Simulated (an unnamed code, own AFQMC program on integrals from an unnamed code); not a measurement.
# GaBGeH (doublet): AFQMC on the coupled-cluster ladder at distance Ga3–H4 = 2.452 Å, cc-pVDZ

Aim: compute GaBGeH (doublet) with auxiliary-field quantum Monte Carlo on the same integrals as coupled cluster, and set the energies side by side.

Program: unnamed code, Gaussian basis, and an in-house AFQMC program on its integrals; all values are calculated. Level of theory: cc-pVDZ, frozen cores. These are calculated values, not measurements.

Plan: PBE (unrestricted); r2SCAN (unrestricted); PBE0 (unrestricted); B3LYP (unrestricted); wB97M-V (unrestricted); B2PLYP (unrestricted); CCSD(T) on UHF; CCSDT(Q) on UHF; Phaseless AFQMC, CISD trial on UHF; Phaseless AFQMC, single-determinant trial on UHF.

18 further runs of the same task are left out: 2 that didn't finish, 16 set aside as unsound or not needed. Runs told in other sessions of the task aren't counted.

### Step 1. What is computed

The geometry derives from a PBE0/def2-TZVP stationary point (not a proven minimum). One bond is set to the value named and the two fragments are kept rigid. No spin-orbit coupling is included. The filled d shell of Ge, Ga may be among the frozen orbitals whatever the setting's name suggests.

4 atoms, charge 0, spin multiplicity 2.

Atoms are counted from 1 here; the program's logs count them from 0.

Bond lengths: B1–Ge2 1.894 Å, B1–Ga3 1.989 Å, Ge2–Ga3 2.532 Å. Angles: Ge2–B1–Ga3 81.4°, B1–Ge2–Ga3 51.0°, B1–Ga3–Ge2 47.7°.

### Step 2. PBE (unrestricted)

The input, in.yaml:

```yaml
crystal:
  periodic: [false, false, false]
  atoms:
    - {symbol: B, position_ang: [0.000000, -1.373024, 0.102265]}
    - {symbol: Ge, position_ang: [0.000000, 0.128365, 1.256623]}
    - {symbol: Ga, position_ang: [0.000000, 0.062878, -1.274687]}
    - {symbol: H, position_ang: [0.000000, 1.126304, -3.484082]}
basis:
  gaussian: {orbitals: cc-pVDZ}
magnetization: {spin_polarized: true, initial_magnetization: 1}
hamiltonian: {xc: {name: PBE}}
output: {orbitals: {seedname: orbitals}}
```

On the command line:

```
> dft run in.yaml --threads 1 --pin off --events-out ev --progress --plain --max-ram 1382MiB
```

Log:

```text
Functional definition: PBE
  name "PBE"
  cite "Perdew, Burke & Ernzerhof, Phys. Rev. Lett. 77, 3865 (1996) doi:10.1103/PhysRevLett.77.3865"
  parent pbe
  parameter kappa = 0.804
  parameter beta = 0.06672455060314922
  exchange = pbe_x(kappa = kappa, mu = beta*pi^2/3)
  correlation = pbe_c(beta = beta)
965 factors; their error is unknown
mean field evaluation 1: about -109557.6694 eV, gradient 3.2e1 eV
mean field evaluation 2: about -109525.4956 eV, gradient 5.5e1 eV
mean field evaluation 4: about -109564.0309 eV, gradient 8.5e0 eV
mean field evaluation 8: about -109564.8116 eV, gradient 2.5e-1 eV
mean field evaluation 16: about -109564.7918 eV, gradient 7.0e-3 eV
mean field evaluation 32: about -109564.1656 eV, gradient 1.9e0 eV
mean field evaluation 64: about -109564.7796 eV, gradient 8.5e-1 eV
mean field -109564.79182651 eV, -4026.4318339410 hartree, gradient 2.3e-5 eV, S^2 0.757444; 8 other end points of the search recorded, 0 dependent functions left out
reference -109564.79185882 eV, -4026.4318351285 hartree; 35, 34 occupied and 38, 39 virtual orbitals, 965 factors
Total energy: -109564.79185882 eV, -4026.4318351285 hartree
```

Wall time 4.2 s (1 thread of AMD EPYC 9R45 (Zen 5), shared host).

From the report: ⟨S²⟩ of the determinant 0.757 (pure doublet: 0.75).

### Step 3. r2SCAN (unrestricted)

Changes to in.yaml since step 2:

```diff
@@ -10,3 +10,2 @@
 magnetization: {spin_polarized: true, initial_magnetization: 1}
-hamiltonian: {xc: {name: PBE}}
-output: {orbitals: {seedname: orbitals}}
+hamiltonian: {xc: {name: r2SCAN}}
```

Same command.

Log (excerpt; [...] marks lines left out):

```text
Functional definition: r2SCAN
  name "r2SCAN"
  cite "Furness, Kaplan, Ning, Perdew & Sun, J. Phys. Chem. Lett. 11, 8208 (2020) doi:10.1021/acs.jpclett.0c02405"
  cite "Furness, Kaplan, Ning, Perdew & Sun, J. Phys. Chem. Lett. 11, 9248 (2020) doi:10.1021/acs.jpclett.0c03077"
  parent r2scan
[...]
965 factors; their error is unknown
[...]
mean field -109580.97874263 eV, -4027.0266921366 hartree, gradient 9.2e-6 eV, S^2 0.853245; 10 other end points of the search recorded, 0 dependent functions left out
reference -109580.97875472 eV, -4027.0266925807 hartree; 35, 34 occupied and 38, 39 virtual orbitals, 965 factors
Total energy: -109580.97875472 eV, -4027.0266925807 hartree
```

Wall time 21 s (1 thread of AMD EPYC 9R45 (Zen 5), shared host).

From the report: ⟨S²⟩ of the determinant 0.853 (pure doublet: 0.75).

### Step 4. PBE0 (unrestricted)

Changes to in.yaml since step 3:

```diff
@@ -10,2 +10,3 @@
 magnetization: {spin_polarized: true, initial_magnetization: 1}
-hamiltonian: {xc: {name: r2SCAN}}
+hamiltonian: {xc: {name: PBE0}}
+output: {orbitals: {seedname: orbitals}}
```

The command is unchanged.

Log (excerpt; [...] marks lines left out):

```text
Functional definition: PBE0
  name "PBE0"
  cite "Adamo & Barone, J. Chem. Phys. 110, 6158 (1999) doi:10.1063/1.478522"
  cite "Perdew, Burke & Ernzerhof, Phys. Rev. Lett. 77, 3865 (1996) doi:10.1103/PhysRevLett.77.3865"
  parent pbe
[...]
827 factors; integrals over basis functions are off by at most 6.3e-4 eV
[...]
mean field -109567.02047760 eV, -4026.5137353581 hartree, gradient 9.9e-6 eV, S^2 0.766269; 5 other end points of the search recorded, 0 dependent functions left out
reference -109567.02050178 eV, -4026.5137362463 hartree; 35, 34 occupied and 38, 39 virtual orbitals, 827 factors
Total energy: -109567.02050178 eV, -4026.5137362463 hartree
```

Run time: 4.9 s. Hardware: 1 thread of AMD EPYC 9R45 (Zen 5), shared host; peak memory 0.26 GiB.

From the report: ⟨S²⟩ of the determinant 0.766 (pure doublet: 0.75).

### Step 5. B3LYP (unrestricted)

Changes to in.yaml since step 4:

```diff
@@ -10,3 +10,2 @@
 magnetization: {spin_polarized: true, initial_magnetization: 1}
-hamiltonian: {xc: {name: PBE0}}
-output: {orbitals: {seedname: orbitals}}
+hamiltonian: {xc: {name: B3LYP}}
```

Launched as before.

Log (excerpt; [...] marks lines left out):

```text
Functional definition: B3LYP
  name "B3LYP"
  cite "Stephens, Devlin, Chabalowski & Frisch, J. Phys. Chem. 98, 11623 (1994) doi:10.1021/j100096a001"
  cite "Becke, Phys. Rev. A 38, 3098 (1988) doi:10.1103/PhysRevA.38.3098"
  cite "Lee, Yang & Parr, Phys. Rev. B 37, 785 (1988) doi:10.1103/PhysRevB.37.785"
  cite "Vosko, Wilk & Nusair, Can. J. Phys. 58, 1200 (1980) doi:10.1139/p80-159"
[...]
827 factors; integrals over basis functions are off by at most 6.3e-4 eV
[...]
mean field -109584.72521095 eV, -4027.1643723078 hartree, gradient 8.6e-6 eV, S^2 0.760923; 4 other end points of the search recorded, 0 dependent functions left out
reference -109584.72542607 eV, -4027.1643802132 hartree; 35, 34 occupied and 38, 39 virtual orbitals, 827 factors
Total energy: -109584.72542607 eV, -4027.1643802132 hartree
```

It took 4.4 s on 1 thread of AMD EPYC 9R45 (Zen 5), shared host; peak memory 0.26 GiB.

From the report: ⟨S²⟩ of the determinant 0.761 (pure doublet: 0.75).

### Step 6. wB97M-V (unrestricted)

Changes to in.yaml since step 5:

```diff
@@ -10,2 +10,3 @@
 magnetization: {spin_polarized: true, initial_magnetization: 1}
-hamiltonian: {xc: {name: B3LYP}}
+hamiltonian: {xc: {name: wB97M-V}}
+output: {orbitals: {seedname: orbitals}}
```

Launched as before.

Log (excerpt; [...] marks lines left out):

```text
Functional definition: wB97M-V
  name "wB97M-V"
  cite "Mardirossian & Head-Gordon, J. Chem. Phys. 144, 214110 (2016) doi:10.1063/1.4952647"
  cite "Becke, J. Chem. Phys. 107, 8554 (1997) doi:10.1063/1.475007"
  cite "Vydrov & Van Voorhis, J. Chem. Phys. 133, 244103 (2010) doi:10.1063/1.3521275"
  # Of w^i u^j: cxij and so on, Table III.
[...]
  gx(w, u) = 1 - cx + cx01*u + cx10*w
  gss(w, u) = css00 + css04*u^4 + css10*w + css20*w^2 + css43*w^4*u^3
  gos(w, u) = cos00 + cos10*w + (cos20 + cos21*u)*w^2 + (cos60 + cos61*u)*w^6
[...]
      + integral(e_c_pw_mod_opposite_spin*gos(b97_w_opposite, b97_u_opposite)) + vv10(b, c)
827 factors; integrals over basis functions are off by at most 6.3e-4 eV
225 factors; integrals over basis functions are off by at most 1.1e-5 eV
[...]
mean field -109575.43242573 eV, -4026.8228687499 hartree, gradient 4.7e-6 eV, S^2 0.787344; 3 other end points of the search recorded, 0 dependent functions left out
reference -109575.43246371 eV, -4026.8228701456 hartree; 35, 34 occupied and 38, 39 virtual orbitals, 827 factors
Total energy: -109575.43246371 eV, -4026.8228701456 hartree
```

Wall time 15 s (1 thread of AMD EPYC 9R45 (Zen 5), shared host); peak memory 0.4 GiB.

From the report: ⟨S²⟩ of the determinant 0.787 (pure doublet: 0.75).

### Step 7. B2PLYP (unrestricted)

Changes to in.yaml since step 6:

```diff
@@ -10,3 +10,3 @@
 magnetization: {spin_polarized: true, initial_magnetization: 1}
-hamiltonian: {xc: {name: wB97M-V}}
-output: {orbitals: {seedname: orbitals}}
+hamiltonian: {xc: {name: B2PLYP}}
+correlation: {electrons: outside_noble_gas}
```

Launched as before.

Log (excerpt; [...] marks lines left out):

```text
Functional definition: B2PLYP
  name "B2PLYP"
  cite "Grimme, J. Chem. Phys. 124, 034108 (2006) doi:10.1063/1.2148954"
  cite "Becke, Phys. Rev. A 38, 3098 (1988) doi:10.1103/PhysRevA.38.3098"
  cite "Lee, Yang & Parr, Phys. Rev. B 37, 785 (1988) doi:10.1103/PhysRevB.37.785"
[...]
827 factors; integrals over basis functions are off by at most 6.3e-4 eV
[...]
mean field -109556.25939875 eV, -4026.1182730044 hartree, gradient 2.0e-6 eV, S^2 1.081089; 8 other end points of the search recorded, 0 dependent functions left out
29 core orbitals not correlated: weight in the atoms' cores, before any rotation towards them, 0.997 or more for the frozen orbitals, at most 0.004 for the correlated occupied ones
reference -109556.25953553 eV, -4026.1182780310 hartree; 6, 5 occupied and 38, 39 virtual orbitals, 827 factors
second order -7.81596614 eV of doubles, -0.00000000 eV of singles
Total energy: -109558.36984639 eV, -4026.1958305246 hartree
```

It took 9 s on 1 thread of AMD EPYC 9R45 (Zen 5), shared host; peak memory 0.27 GiB.

From the report: ⟨S²⟩ of the determinant 1.081 (pure doublet: 0.75).

### Step 8. CCSD(T) on UHF

Changes to in.yaml since step 7:

```diff
@@ -10,3 +10,2 @@
 magnetization: {spin_polarized: true, initial_magnetization: 1}
-hamiltonian: {xc: {name: B2PLYP}}
-correlation: {electrons: outside_noble_gas}
+correlation: {method: ccsd_t, electrons: outside_noble_gas, hamiltonian_folder: ham}
```

Same command.

Log (excerpt; [...] marks lines left out):

```text
Functional definition: HF
  name "HF"
  cite "Fock, Z. Phys. 61, 126 (1930) doi:10.1007/BF01340294"
  parent pbe
[...]
827 factors; integrals over basis functions are off by at most 6.3e-4 eV
[...]
mean field -109488.55039455 eV, -4023.6300129949 hartree, gradient 2.4e-6 eV, S^2 1.611176; 30 other end points of the search recorded, 0 dependent functions left out
determinant -109488.55039455 eV, -4023.6300129949 hartree, with singles and doubles -109494.91924790 eV, -4023.8640640386 hartree
determinant -109488.48268370 eV, -4023.6275246669 hartree, with singles and doubles -109494.93152643 eV, -4023.8645152661 hartree
determinant -109488.25157785 eV, -4023.6190316837 hartree, with singles and doubles -109494.28113903 eV, -4023.8406139698 hartree
determinant -109488.20367524 eV, -4023.6172712953 hartree, with singles and doubles -109494.30115930 eV, -4023.8413497013 hartree
[...]
determinant -109485.61942596 eV, -4023.5223018857 hartree, with singles and doubles -109491.47996903 eV, -4023.7376728712 hartree
determinant -109485.07885785 eV, -4023.5024363742 hartree, with singles and doubles -109490.44049307 eV, -4023.6994728343 hartree
determinant -109488.55039455 eV, -4023.6300129949 hartree, with singles and doubles -109495.00720511 eV, -4023.8672964062 hartree
determinant -109488.48268370 eV, -4023.6275246669 hartree, with singles and doubles -109495.01315505 eV, -4023.8675150626 hartree
29 core orbitals not correlated: weight in the atoms' cores, before any rotation towards them, 0.998 or more for the frozen orbitals, at most 0.002 for the correlated occupied ones
reference -109488.48268370 eV, -4023.6275246669 hartree; 6, 5 occupied and 38, 39 virtual orbitals, 827 factors
second order -5.28026330 eV of doubles, -0.00000000 eV of singles
cycle   1  -6.53047272 eV  change   -1.4e-6 eV  update   3.3e-6
perturbative correction -0.53082404 eV, -0.0195074238 hartree
Total energy: -109495.54398046 eV, -4023.8870225365 hartree
```

Wall time 49 s (1 thread of AMD EPYC 9R45 (Zen 5), shared host); peak memory 0.26 GiB.

From the report: ⟨S²⟩ of the determinant 1.555 (pure doublet: 0.75); correlation -7.0613 eV; T1 0.092; largest double amplitude 0.14. The determinant of CCSD(T) (⟨S²⟩ 1.56) is far from a pure spin state, so its energy mixes those of several spin states; high orders of coupled cluster remove much of that, low ones don't.

This run also writes the integrals to the folder ham.

[end of part 1 of 2]
